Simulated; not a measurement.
# Co3W: lattice vibrations and screening, part 3 of 4

Aim: for Co3W, relax the cell, tighten the relaxation for response calculations and compute the phonons at Γ and, if it has a gap, its response to an electric field.

DFT LDA, scalar-relativistic, plane waves, PAW. The steps go on from the part before.

## (5) A stricter relaxation, with the smearing for a metal

Response runs need a geometry at rest under their own mesh and occupations; hence this stricter relaxation.

Contents of input.yaml:

```yaml
crystal:
  lattice:
    - [5.0037418343, 0.0, 0.0]
    - [-2.5018709172, 4.3333675425, 0.0]
    - [0.0, 0.0, 4.0043275789]
  atoms:
    - { symbol: Co, position: [0.838752694, 0.6775053879, 0.25] }
    - { symbol: Co, position: [0.161247306, 0.838752694, 0.75] }
    - { symbol: Co, position: [0.3224946121, 0.161247306, 0.25] }
    - { symbol: Co, position: [0.161247306, 0.3224946121, 0.75] }
    - { symbol: Co, position: [0.838752694, 0.161247306, 0.25] }
    - { symbol: Co, position: [0.6775053879, 0.838752694, 0.75] }
    - { symbol: W, position: [0.3333333333, 0.6666666667, 0.25] }
    - { symbol: W, position: [0.6666666667, 0.3333333333, 0.75] }
basis:
  ecutwfc: 420
kpoints:
  mp_grid: { grid: [12, 12, 10] }
hamiltonian:
  xc: lda
scf:
  occupations: { method: fermi_dirac, width: 0.15 }
output:
  forces: true
  stress: true
  eigenvalues: true
relax:
  adjacent_minimum: "off"
  f_tol: 0.001
  max_steps: 60
  cell: { stress_tol: 0.01 }
```

Run with:

```
> dft run input.yaml --threads 4 --pin off --max-ram 12288MiB --backend cpu --events-out ev --progress --plain --runs-dir out
```

The log of the run:

```text
Warning: RAYON_NUM_THREADS=4 ignored (pool sized by the plan → 4); use --threads N
band count auto-derived: 80 (N_el = 130.0; filled up to band 65; 78 by the electrons, moments and atoms)
Engine: dft, x86_64-unknown-linux-gnu
Pseudopotentials: kind: paw
Pseudopotential: Co, paw, valence charge 17, recommended cutoff 420 eV (normal), Co.paw
Pseudopotential: W, paw, valence charge 14, recommended cutoff 420 eV (normal), W.paw
Functional definition: SPW92
  exchange = slater_x
  correlation = pw_c
Crystal: 8 atoms, lattice volume = 86.826 Å³
Basis set: ecut = 420 eV, 1687 PW (Γ)
Bands: 80, of which v1, the nominal top of the filled ones, is band 65 counted from 1 (64 counted from 0)
Symmetry: 24 space group operations
Space group: P63/mmc (ITA 194), of the structure as read, at distance tolerance 4.4e-5 Å
k-points: 114 of 1440
Non-local potential: Co, projectors of the file, l = 0: 3, l = 1: 2, l = 2: 3, l = 3: 1
Non-local potential: W, projectors of the file, l = 0: 3, l = 1: 2, l = 2: 2, l = 3: 1
PAW form: soft (Blöchl's): semilocal exchange-correlation on the pseudo side does not see the compensation charge
PAW frozen core: Co, regenerated for the run's functional, and the local potential with it (the file was generated under x = pbe(κ = 0.804, μ = 0.2195149727645171), c = pbe(β = 0.06672455060314922))
PAW frozen core: W, regenerated for the run's functional, and the local potential with it (the file was generated under x = pbe(κ = 0.804, μ = 0.2195149727645171), c = pbe(β = 0.06672455060314922))
PAW one-centre angular grid: Co, 590 points (default); XC on 64 Gauss nodes
PAW one-centre angular grid: W, 590 points (default); XC on 64 Gauss nodes
Initial density: superposition of atomic densities (neutral atoms: chi_scale 0, normalization atom), corrected by the library's trained network
Initial wavefunctions: pseudopotential atomic-orbital guess
Functional: x = slater, c = lda
SCF iter   1: F=—  HF=-50638.167080 eV  |F-HF|=—  |Δ(HF+E_count)|=         —  Δρ=2.63e-2  dr2=3.52e-1  ethr=1.77e-3  ⟨swp⟩=5.2  Hψ=29768  notcnv=0  defer=15
preconditioner: auto → Kerker (q_TF=auto, 2.918 Å⁻¹)  [metal: Δε(μ)=0.003 eV  Ē_g=5.564 eV  σ=0.150 eV  W_gap=0.00  n_scr=32 (ndim 8)  ℏωp=32.4 eV  f_vac=0.000  D(μ)=6.98/eV (n_scr^D=70)]
SCF iter   2: F=—  HF=-50638.135860 eV  |F-HF|=—  |Δ(HF+E_count)|=   3.12e-2  Δρ=8.71e-3  dr2=4.48e-2  ethr=2.71e-4  ⟨swp⟩=2.0  Hψ=11095  notcnv=0  defer=15
SCF iter   3: F=—  HF=-50638.132570 eV  |F-HF|=—  |Δ(HF+E_count)|=   3.29e-3  Δρ=2.31e-3  dr2=4.17e-3  ethr=3.45e-5  ⟨swp⟩=1.0  Hψ=9093  notcnv=0  defer=15
SCF iter   4: F=—  HF=-50638.132187 eV  |F-HF|=—  |Δ(HF+E_count)|=   3.83e-4  Δρ=3.52e-4  dr2=8.24e-5  ethr=3.20e-6  ⟨swp⟩=1.2  Hψ=9191  notcnv=0  defer=15
SCF iter   5: F=—  HF=-50638.132170 eV  |F-HF|=—  |Δ(HF+E_count)|=   1.68e-5  Δρ=8.95e-5  dr2=2.23e-6  ethr=6.34e-8  ⟨swp⟩=2.1  Hψ=13285  notcnv=0  defer=15
SCF iter   6: F=—  HF=-50638.132172 eV  |F-HF|=—  |Δ(HF+E_count)|=   2.49e-6  Δρ=3.22e-5  dr2=4.65e-7  ethr=1.72e-9  ⟨swp⟩=2.0  Hψ=16763  notcnv=0  defer=15
SCF iter   7: F=-50638.132172 eV  HF=-50638.132172 eV  |F-HF|=5.09e-8  |Δ(HF+E_count)|=   7.17e-8  Δρ=1.24e-5  dr2=6.69e-8  ethr=7.69e-11  ⟨swp⟩=6.3  Hψ=34850  notcnv=0
SCF 1 converged in 7 iterations: F = -50638.132172 eV  dr2 = 6.69e-8
relax step   1: F+E_penalty+E_count = -50638.13217220 eV  Δ(F+E_penalty+E_count) = +0.000e0 eV  max|allowed force component| = 4.362e-2 eV/Å  Δτ_max = 0.0000 Å  P = +0.574 GPa  Ω = 86.826 Å³  (7 SCF iters, dr2 threshold 1.00e-7 eV, accepted)
Crystal: 8 atoms, lattice volume = 86.932 Å³
Initial density: handed on by an earlier stage of this run
Initial wavefunctions: those handed on with the density
iter 1 solved again at ethr=1.52e-7 eV; its pass at ethr=3.10e-3 eV (dr2=1.98e-4 eV) is discarded
SCF iter   1: F=—  HF=-50638.132806 eV  |F-HF|=—  |Δ(HF+E_count)|=         —  Δρ=3.30e-4  dr2=1.79e-4  ethr=1.52e-7  ⟨swp⟩=2.0  Hψ=34404  notcnv=0
preconditioner: auto → Kerker (q_TF=auto, 2.918 Å⁻¹)  [metal: Δε(μ)=0.001 eV  Ē_g=5.570 eV  σ=0.150 eV  W_gap=0.00  n_scr=32 (ndim 8)  ℏωp=32.4 eV  f_vac=0.000  D(μ)=6.97/eV (n_scr^D=70)]
SCF iter   2: F=—  HF=-50638.132782 eV  |F-HF|=—  |Δ(HF+E_count)|=   2.43e-5  Δρ=2.11e-4  dr2=9.03e-5  ethr=1.38e-7  ⟨swp⟩=1.0  Hψ=9121  notcnv=0
SCF iter   3: F=—  HF=-50638.132763 eV  |F-HF|=—  |Δ(HF+E_count)|=   1.85e-5  Δρ=4.32e-5  dr2=2.27e-6  ethr=6.94e-8  ⟨swp⟩=2.1  Hψ=11843  notcnv=0
iter 4 did not close the SCF: its close was put off for the readings that it lacked (scf_convergence_deferred on its scf_iter line)
SCF iter   4: F=-50638.132763 eV  HF=-50638.132763 eV  |F-HF|=5.62e-8  |Δ(HF+E_count)|=   7.43e-7  Δρ=1.40e-5  dr2=1.46e-7  ethr=1.75e-9  ⟨swp⟩=2.0  Hψ=12881  notcnv=0
iter 5 did not close the SCF: its close was put off for the readings that it lacked (scf_convergence_deferred on its scf_iter line)
SCF iter   5: F=-50638.132763 eV  HF=-50638.132763 eV  |F-HF|=6.76e-8  |Δ(HF+E_count)|=   2.05e-8  Δρ=1.15e-5  dr2=8.47e-8  ethr=1.12e-10  ⟨swp⟩=2.3  Hψ=16543  notcnv=0
SCF iter   6: F=-50638.132763 eV  HF=-50638.132763 eV  |F-HF|=5.66e-9  |Δ(HF+E_count)|=   9.22e-9  Δρ=3.84e-6  dr2=7.13e-9  ethr=6.52e-11  ⟨swp⟩=2.0  Hψ=26428  notcnv=0
SCF 2 converged in 6 iterations: F = -50638.132763 eV  dr2 = 7.13e-9
relax step   2: F+E_penalty+E_count = -50638.13276269 eV  Δ(F+E_penalty+E_count) = -5.905e-4 eV  max|allowed force component| = 2.973e-2 eV/Å  Δτ_max = 0.0008 Å  P = +0.164 GPa  Ω = 86.932 Å³  energy of the carried Pulay correction = -1.546e-4 eV  (6 SCF iters, dr2 threshold 8.00e-7 eV, accepted)
Crystal: 8 atoms, lattice volume = 86.973 Å³
iter 1 solved again at ethr=3.63e-7 eV; its pass at ethr=3.10e-3 eV (dr2=4.72e-4 eV) is discarded
SCF iter   1: F=—  HF=-50638.132998 eV  |F-HF|=—  |Δ(HF+E_count)|=         —  Δρ=4.73e-4  dr2=4.31e-4  ethr=3.63e-7  ⟨swp⟩=2.1  Hψ=34348  notcnv=0
preconditioner: auto → Kerker (q_TF=auto, 2.917 Å⁻¹)  [metal: Δε(μ)=0.003 eV  Ē_g=5.566 eV  σ=0.150 eV  W_gap=0.01  n_scr=32 (ndim 8)  ℏωp=32.3 eV  f_vac=0.000  D(μ)=7.00/eV (n_scr^D=70)]
SCF iter   2: F=—  HF=-50638.132974 eV  |F-HF|=—  |Δ(HF+E_count)|=   2.33e-5  Δρ=2.84e-4  dr2=1.89e-4  ethr=3.32e-7  ⟨swp⟩=1.0  Hψ=9120  notcnv=0
SCF iter   3: F=—  HF=-50638.132919 eV  |F-HF|=—  |Δ(HF+E_count)|=   5.50e-5  Δρ=4.42e-5  dr2=3.02e-6  ethr=1.46e-7  ⟨swp⟩=2.0  Hψ=11939  notcnv=0
SCF iter   4: F=—  HF=-50638.132919 eV  |F-HF|=—  |Δ(HF+E_count)|=   6.69e-7  Δρ=2.60e-5  dr2=4.20e-7  ethr=2.32e-9  ⟨swp⟩=2.0  Hψ=12881  notcnv=0
iter 5 did not close the SCF: its close was put off for the readings that it lacked (scf_convergence_deferred on its scf_iter line)
SCF iter   5: F=-50638.132919 eV  HF=-50638.132919 eV  |F-HF|=3.02e-8  |Δ(HF+E_count)|=   4.32e-8  Δρ=9.24e-6  dr2=3.61e-8  ethr=3.23e-10  ⟨swp⟩=2.2  Hψ=12466  notcnv=0
SCF iter   6: F=-50638.132919 eV  HF=-50638.132919 eV  |F-HF|=1.00e-9  |Δ(HF+E_count)|=   6.65e-9  Δρ=1.56e-6  dr2=1.58e-9  ethr=2.78e-11  ⟨swp⟩=2.0  Hψ=27524  notcnv=0
SCF 3 converged in 6 iterations: F = -50638.132919 eV  dr2 = 1.58e-9
relax step   3: F+E_penalty+E_count = -50638.13291872 eV  Δ(F+E_penalty+E_count) = -1.560e-4 eV  max|allowed force component| = 3.906e-3 eV/Å  Δτ_max = 0.0014 Å  P = +0.015 GPa  Ω = 86.973 Å³  energy of the carried Pulay correction = -2.136e-4 eV  (6 SCF iters, dr2 threshold 3.87e-7 eV, accepted)
[... 11 lines left out ...]
relax step   4: F+E_penalty+E_count = -50638.13291497 eV  Δ(F+E_penalty+E_count) = +3.752e-6 eV  max|allowed force component| = 6.957e-4 eV/Å  Δτ_max = 0.0002 Å  P = -0.002 GPa  Ω = 86.978 Å³  energy of the carried Pulay correction = -2.207e-4 eV  (6 SCF iters, dr2 threshold 2.76e-9 eV, accepted)
[... 10 lines left out ...]
relax step   5: F+E_penalty+E_count = -50638.13291564 eV  Δ(F+E_penalty+E_count) = -6.740e-7 eV  max|allowed force component| = 7.920e-7 eV/Å  Δτ_max = 0.0000 Å  P = -0.000 GPa  Ω = 86.977 Å³  energy of the carried Pulay correction = -2.202e-4 eV  (6 SCF iters, dr2 threshold 2.99e-10 eV, accepted)
[... 10 lines left out ...]
relax step   6: F+E_penalty+E_count = -50638.13314045 eV  Δ(F+E_penalty+E_count) = -2.248e-4 eV  max|allowed force component| = 1.876e-5 eV/Å  Δτ_max = 0.0000 Å  P = +0.007 GPa  Ω = 86.977 Å³  stress off target by 1.34e-2 GPa  SCF on the basis re-selected at this cell (its energy is not comparable with the rows above)  (7 SCF iters)
[... 16 lines left out ...]
relax step   7: F+E_penalty+E_count = -50638.13313808 eV  Δ(F+E_penalty+E_count) = +2.366e-6 eV  max|allowed force component| = 8.948e-7 eV/Å  Δτ_max = 0.0000 Å  P = +0.000 GPa  Ω = 86.979 Å³  energy of the carried Pulay correction = -2.447e-6 eV  (8 SCF iters, dr2 threshold 4.49e-10 eV, accepted)
iter 1 solved again at ethr=1.79e-7 eV; its pass at ethr=3.10e-3 eV (dr2=2.33e-4 eV) is discarded
SCF iter   1: F=—  HF=-50638.133147 eV  |F-HF|=—  |Δ(HF+E_count)|=         —  Δρ=2.50e-6  dr2=2.80e-9  ethr=1.79e-7  ⟨swp⟩=3.6  Hψ=51821  notcnv=0
eigensolver tolerance schedule: the retry pair's looser diagonalisation over-reported the residual by 83446.49 of it (diagonalisation noise at an unbounded share of the residual, at the tolerance the schedule requests for it); recorded, not acted on — ethr = c·dr2/N_el stays at c = 1.0e-1
SCF iter   2: F=—  HF=-50638.133142 eV  |F-HF|=—  |Δ(HF+E_count)|=   4.68e-6  Δρ=2.13e-6  dr2=2.14e-9  ethr=2.15e-12  ⟨swp⟩=4.1  Hψ=28871  notcnv=0
SCF iter   3: F=—  HF=-50638.133142 eV  |F-HF|=—  |Δ(HF+E_count)|=  2.47e-10  Δρ=1.19e-6  dr2=6.59e-10  ethr=1.65e-12  ⟨swp⟩=1.0  Hψ=9120  notcnv=0
SCF iter   4: F=—  HF=-50638.133142 eV  |F-HF|=—  |Δ(HF+E_count)|=  9.46e-11  Δρ=2.44e-7  dr2=2.75e-11  ethr=1.00e-12  ⟨swp⟩=1.0  Hψ=9120  notcnv=0
SCF iter   5: F=—  HF=-50638.133142 eV  |F-HF|=—  |Δ(HF+E_count)|=  7.28e-12  Δρ=1.34e-7  dr2=8.23e-12  ethr=1.00e-12  ⟨swp⟩=1.0  Hψ=9120  notcnv=0
SCF iter   6: F=—  HF=-50638.133142 eV  |F-HF|=—  |Δ(HF+E_count)|=    0.00e0  Δρ=1.30e-7  dr2=7.52e-12  ethr=1.00e-12  ⟨swp⟩=1.0  Hψ=9120  notcnv=0
iter 7 did not close the SCF: its close was put off for the readings that it lacked (scf_convergence_deferred on its scf_iter line)
SCF iter   7: F=-50638.133142 eV  HF=-50638.133142 eV  |F-HF|=7.28e-12  |Δ(HF+E_count)|=    0.00e0  Δρ=6.25e-8  dr2=1.73e-12  ethr=1.00e-12  ⟨swp⟩=1.0  Hψ=9120  notcnv=0
iter 8 did not close the SCF: its close was put off for the readings that it lacked (scf_convergence_deferred on its scf_iter line)
SCF iter   8: F=-50638.133142 eV  HF=-50638.133142 eV  |F-HF|=0.00e0  |Δ(HF+E_count)|=    0.00e0  Δρ=1.12e-8  dr2=5.38e-14  ethr=1.00e-12  ⟨swp⟩=1.0  Hψ=9120  notcnv=0
iter 9 did not close the SCF: its close was put off for the readings that it lacked (scf_convergence_deferred on its scf_iter line)
SCF iter   9: F=-50638.133142 eV  HF=-50638.133142 eV  |F-HF|=0.00e0  |Δ(HF+E_count)|=  1.46e-11  Δρ=1.29e-8  dr2=7.62e-14  ethr=1.00e-12  ⟨swp⟩=1.0  Hψ=9120  notcnv=0
iter 10 did not close the SCF: its close was put off for the readings that it lacked (scf_convergence_deferred on its scf_iter line)
SCF iter  10: F=-50638.133142 eV  HF=-50638.133142 eV  |F-HF|=1.46e-11  |Δ(HF+E_count)|=    0.00e0  Δρ=3.67e-10  dr2=1.00e-16  ethr=1.00e-12  ⟨swp⟩=1.0  Hψ=9120  notcnv=0
SCF iter  11: F=-50638.133142 eV  HF=-50638.133142 eV  |F-HF|=1.46e-11  |Δ(HF+E_count)|=    0.00e0  Δρ=1.95e-10  dr2=3.72e-17  ethr=1.00e-12  ⟨swp⟩=2.0  Hψ=22094  notcnv=0
SCF 8 converged in 11 iterations: F = -50638.133142 eV  dr2 = 3.72e-17
relax step   8: F+E_penalty+E_count = -50638.13314222 eV  Δ(F+E_penalty+E_count) = -4.136e-6 eV  max|allowed force component| = 4.266e-7 eV/Å  Δτ_max = 0.0000 Å  P = +0.000 GPa  Ω = 86.979 Å³  stress off target by 2.55e-4 GPa  SCF on the basis re-selected at this cell (its energy is not comparable with the rows above)  (11 SCF iters)
basis re-selected at this cell: Δ(F+E_penalty+E_count) = -4.136e-6 eV, ΔP = +0.000 GPa vs the last step (what re-selecting the basis moved, of the pressure what is left beyond the Pulay correction that the steps carried, after the strain that the cell walked since its last selection, with what the two solves' SCF thresholds leave and, on support functions, any second-order correction that the steps lacked; it is no measure of the basis error at this ecutwfc). This SCF's stress stands 2.55e-4 GPa from its target on what of the cell is left free (relax.cell.stress_tol is 1.00e-2 GPa) and its largest allowed force component is 4.27e-7 eV/Å (relax.f_tol is 1.00e-3 eV/Å): within both
SCF converged after 11 iterations
Free energy (F): -50638.133142 eV
Harris-Foulkes:  -50638.133142 eV  (|F-HF|=1.46e-11)
Internal energy: -50637.618842 eV  (E = F + TS)
E sigma→0 (E₀):  -50637.875992 eV
Entropy (-TS):   -0.514301 eV (-64.288 meV/atom)
Fermi energy:    22.151390 eV
--- Per-component energies (eV) ---
  E_band       = -1283.503802
  E_kinetic    = 3659.511281
  E_local      = -18006.477781  (includes V_loc(G=0)·N_el)
  E_nonlocal   = 2760.158513
  E_hartree    = 7611.410884
  E_xc         = -1488.533406
  E_vxc        = -1722.297561  (∫ρ·V_xc dr)
  E_paw        = -25333.211537  (= ΣΔE_a)
  E_vpaw       = -3197.220072  (= ΣTr[D̂ρ^β])
  E_aug_tail   = 0.000049  (compensation charges beyond the density's cutoff)
  E_ewald      = -19843.552654
  E_core_change = 3.075810  (= ΣΔE_core)
  E_smearing   = -0.514301  (= −TS)
  E_closure    = -0.000000  (closes the sum)
  Σ components = -50638.133142   (vs F -50638.133142, Δ=0.00e0)
--- Forces (eV/Å), atoms counted from 1 ---
  atom   1  Co    -0.00000000     0.00000043     0.00000000
  atom   2  Co    -0.00000037     0.00000021     0.00000000
  atom   3  Co    -0.00000037    -0.00000021    -0.00000000
  atom   4  Co    -0.00000000    -0.00000043    -0.00000000
  atom   5  Co     0.00000037    -0.00000021     0.00000000
  atom   6  Co     0.00000037     0.00000021     0.00000000
  atom   7  W      0.00000000     0.00000000     0.00000000
  atom   8  W      0.00000000    -0.00000000     0.00000000
  max |Σ_I F_I| component: 3.70e-17 eV/Å
--- Stress (GPa, compression-positive) ---
        0.000111       0.000000       0.000000
        0.000000       0.000111      -0.000000
        0.000000      -0.000000       0.000255
  P = ⅓ Tr σ = 0.0002 GPa (0.002 kbar)
--- Band table (eV; the first three rows and the last of 114) ---
  k-point 0: bands = ["-72.1715", "-72.1296", "-72.1296", "-72.1228", "-72.1059", "-72.1059", "-51.9495", "-51.9441", "-36.0042", "-35.9608", "-35.9357", "-35.9357", "-35.9047", "-35.9047", "-35.9031", "-35.9031", "-35.8985", "-35.8526", "-35.7679", "-35.7679", "-35.7591", "-35.7248", "-35.7030", "-35.7030", "-35.6970", "-35.6970", "-16.2710", "-16.2710", "-16.2137", "-16.2137", "-16.2123", "-16.1571", "12.4215", "16.3128", "16.8402", "16.8402", "16.8540", "16.8540", "17.1368", "17.1368", "17.3503", "17.4769", "18.1493", "19.5241", "19.8109", "20.0644", "20.0644", "20.1206", "20.1206", "20.1631", "20.1631", "20.1974", "20.1974", "20.3027", "20.5935", "20.6419", "20.6419", "20.6427", "20.6427", "21.0563", "21.0929", "21.0929", "22.2320", "22.3865", "22.4079", "22.4815", "23.4791", "23.4791", "23.6527", "23.6527", "23.7644", "23.7644", "24.4699", "24.4699", "26.2824", "26.2824", "26.9601", "27.6389", "28.0066", "28.0066"]
  k-point 1: bands = ["-72.1703", "-72.1291", "-72.1291", "-72.1240", "-72.1065", "-72.1065", "-51.9494", "-51.9442", "-35.9998", "-35.9609", "-35.9501", "-35.9501", "-35.9108", "-35.9108", "-35.8976", "-35.8845", "-35.8845", "-35.8503", "-35.7658", "-35.7658", "-35.7614", "-35.7300", "-35.7029", "-35.7029", "-35.6973", "-35.6973", "-16.2692", "-16.2692", "-16.2148", "-16.2148", "-16.2125", "-16.1601", "12.5411", "16.3100", "16.5533", "16.5533", "16.8506", "16.8506", "17.3767", "17.4052", "17.5355", "17.5355", "18.3397", "19.2423", "19.3937", "19.3937", "19.8607", "20.1282", "20.1282", "20.1433", "20.1433", "20.2039", "20.5666", "20.5666", "20.6210", "20.6210", "20.9986", "20.9986", "21.0206", "21.0470", "21.1702", "21.1702", "22.1132", "22.2290", "22.3106", "22.4039", "23.4586", "23.4586", "23.6518", "23.6518", "23.7877", "23.7877", "24.3220", "24.3220", "26.1122", "26.1122", "26.8114", "27.7763", "27.9479", "27.9479"]
  k-point 2: bands = ["-72.1669", "-72.1274", "-72.1274", "-72.1274", "-72.1082", "-72.1082", "-51.9490", "-51.9446", "-35.9882", "-35.9681", "-35.9681", "-35.9610", "-35.9262", "-35.9262", "-35.8937", "-35.8545", "-35.8545", "-35.8437", "-35.7681", "-35.7620", "-35.7620", "-35.7451", "-35.7029", "-35.7029", "-35.6980", "-35.6980", "-16.2643", "-16.2643", "-16.2179", "-16.2179", "-16.2125", "-16.1681", "12.8916", "16.2724", "16.2761", "16.2761", "16.8519", "16.8519", "17.2321", "17.5532", "18.0661", "18.0661", "18.6970", "18.7812", "18.7849", "18.7849", "20.0078", "20.0620", "20.0620", "20.0746", "20.3157", "20.3157", "20.4850", "20.4850", "20.6070", "20.6070", "21.0377", "21.3443", "21.3443", "21.3449", "21.7364", "21.7364", "21.7658", "22.0599", "22.2595", "22.3922", "23.3814", "23.3814", "23.6311", "23.6311", "23.8809", "23.8809", "23.9685", "23.9685", "25.6808", "25.6808", "26.3457", "27.7328", "27.7328", "27.7762"]
  k-point 113: bands = ["-72.1378", "-72.1378", "-72.1271", "-72.1271", "-72.1178", "-72.1178", "-51.9476", "-51.9476", "-35.9607", "-35.9607", "-35.9514", "-35.9514", "-35.9152", "-35.9152", "-35.8416", "-35.8416", "-35.7931", "-35.7931", "-35.7838", "-35.7838", "-35.7831", "-35.7831", "-35.7637", "-35.7637", "-35.7158", "-35.7158", "-16.2735", "-16.2735", "-16.2535", "-16.2535", "-16.1801", "-16.1801", "16.4906", "16.4906", "16.7586", "16.7586", "17.3260", "17.3260", "18.2421", "18.2421", "18.4241", "18.4241", "18.9804", "18.9804", "19.0712", "19.0712", "19.1440", "19.1440", "19.5300", "19.5300", "19.6174", "19.6174", "19.6699", "19.6699", "19.9811", "19.9811", "20.9315", "20.9315", "21.0196", "21.0196", "21.0255", "21.0255", "21.2204", "21.2204", "22.1329", "22.1329", "22.7984", "22.7984", "22.9935", "22.9935", "23.5722", "23.5722", "24.2074", "24.2074", "24.8707", "24.8707", "25.0716", "25.0716", "30.1331", "30.1331"]
--- Relaxed structure (6 steps of the walk, 6 accepted, 2 SCFs on fresh bases) ---
  F+E_penalty+E_count = -50638.13314222 eV   max|allowed force component| = 4.266e-7 eV/Å   (the final SCF, on the basis selected at the relaxed cell)
  cell:  # Å, volume = 86.9791 Å³
    - [5.0027360232112965, 2.8861749338694736e-11, 0.0]
    - [-2.501368011630643, 4.332496484514088, 0.0]
    - [0.0, 0.0, 4.013001531824566]
  atoms:
    - { symbol: Co, position: [0.8384778919594087, 0.6769557839188176, 0.25000000000000006] }
    - { symbol: Co, position: [0.16152210804059114, 0.8384778919594089, 0.7500000000000001] }
    - { symbol: Co, position: [0.3230442160811824, 0.16152210804059122, 0.25000000000000006] }
    - { symbol: Co, position: [0.16152210804059122, 0.3230442160811825, 0.7500000000000001] }
    - { symbol: Co, position: [0.8384778919594087, 0.1615221080405912, 0.25000000000000006] }
    - { symbol: Co, position: [0.6769557839188176, 0.8384778919594089, 0.7500000000000001] }
    - { symbol: W, position: [0.3333333333333333, 0.6666666666666669, 0.25000000000000006] }
    - { symbol: W, position: [0.6666666666666667, 0.33333333333333337, 0.7500000000000001] }
```

Wall time 63 s (4 threads of Oxide Virtual Turin-like (Zen 5), shared host); peak memory 0.96 GiB.

Relaxation path:

| step | E - E(step 1) (eV/cell) | largest force component (eV/Å) | pressure (GPa) | volume (Å³) |
| --- | --- | --- | --- | --- |
| 1 | 0.0000 | 0.0436 | 0.57 | 86.83 |
| 2 | -0.0006 | 0.0297 | 0.16 | 86.93 |
| 3 | -0.0007 | 0.0039 | 0.02 | 86.97 |
| 4 | -0.0007 | 0.0007 | 0.00 | 86.98 |
| 5 | -0.0007 | 0.0000 | 0.00 | 86.98 |
| 6 | -0.0010 | 0.0000 | 0.01 | 86.98 |
| 7 | -0.0010 | 0.0000 | 0.00 | 86.98 |
| 8 | -0.0010 | 0.0000 | 0.00 | 86.98 |

Step 1 is the start. Steps 6, 8 each repeat the geometry before them on a plane-wave basis chosen anew, so the energy can jump there without any move.

|  | before | after | change |
| --- | --- | --- | --- |
| a (Å) | 5.004 | 5.003 | 0.0 % |
| b (Å) | 5.004 | 5.003 | 0.0 % |
| c (Å) | 4.004 | 4.013 | +0.2 % |
| volume (Å³/atom) | 10.85 | 10.87 | +0.2 % |
| shortest distance (Å) | 2.421 | 2.424 | +0.2 % |
| space group (0.01 Å) | P6_3/mmc | P6_3/mmc | same |

Forces and stress were held to the start's 24 operations: a distortion of lower symmetry was not tested.

(Continued in part 4 of 4.)
